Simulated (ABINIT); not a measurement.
P:

```xyz
4
Lattice="1.6477 -5.4650 0.0000 1.6477 5.4650 0.0000 0.0000 0.0000 4.5436" Properties=species:S:1:pos:R:3 pbc="T T T"
P     1.6477   -4.4173    2.6754
P     1.6477    4.4173    1.8683
P     1.6477   -1.0477    0.4035
P     1.6477    1.0477    4.1401
```

| Item | Value |
| --- | --- |
| Program | ABINIT 10.8.3 (patched build) |
| Task | relaxation of cell and atoms |
| Functional | LDA |
| Potentials or basis | PseudoDojo NC SR LDA v0.4.1 standard |
| Cutoff | 653 eV |
| k mesh | 6 × 6 × 4 |
| Occupations | fermi-dirac, width 0.05 eV |
| Spin | no spin polarisation |

At the start: pressure -2.2 GPa; volume 20.46 Å³/atom.

Q: Where does the relaxation end?

A: Over 20 steps the energy falls by 39.5 meV/atom and the volume is 17.04 Å³/atom (-16.7 %); space group Cmce (No. 64, to 0.05 Å).

The path:
```csv
step,energy change (eV),largest force (eV/Å),pressure (GPa),volume (Å³)
1,0.0000,0.1850,-2.24,81.83
2,-0.0086,0.1949,-1.84,81.27
3,-0.0350,0.3353,0.50,78.05
4,-0.0411,0.3220,0.61,77.56
5,-0.0884,0.1651,0.41,73.20
6,-0.1026,0.1974,-0.13,72.18
7,-0.1295,0.2690,-0.95,70.39
8,-0.1477,0.2261,-1.05,69.15
9,-0.1567,0.0955,-0.60,68.45
10,-0.1579,0.0236,-0.17,68.20
11,-0.1580,0.0112,-0.02,68.15
12,-0.1580,0.0075,0.00,68.15
13,-0.1580,0.0029,0.01,68.14
14,-0.1580,0.0010,0.00,68.15
15,-0.1580,0.0005,0.00,68.15
16,-0.1580,0.0003,0.00,68.15
17,-0.1580,0.0004,-0.01,68.15
18,-0.1580,0.0006,-0.01,68.15
19,-0.1580,0.0005,0.00,68.15
20,-0.1580,0.0001,0.00,68.15
```

Final structure:
```cif
data_structure
_symmetry_space_group_name_H-M 'P 1'
_symmetry_Int_Tables_number 1
_cell_length_a 5.3065
_cell_length_b 5.3065
_cell_length_c 4.0433
_cell_angle_alpha 90.000
_cell_angle_beta 90.000
_cell_angle_gamma 143.232
_cell_volume 68.15
loop_
_atom_site_label
_atom_site_type_symbol
_atom_site_fract_x
_atom_site_fract_y
_atom_site_fract_z
_atom_site_occupancy
P1 P 0.89254 0.10746 0.56806 1
P2 P 0.10746 0.89254 0.43194 1
P3 P 0.60746 0.39254 0.06806 1
P4 P 0.39254 0.60746 0.93194 1
```

Caveat: the volume moved by over 15 %.

The LDA cell relaxation behind this (4 atoms in its input) took 5.7 min (wall time) on 4 MPI ranks of Intel Xeon Platinum 8488C (Sapphire Rapids). Command: `mpirun --bind-to none -np 4 abinit run.abi > log 2>&1`. The host was shared with other jobs.
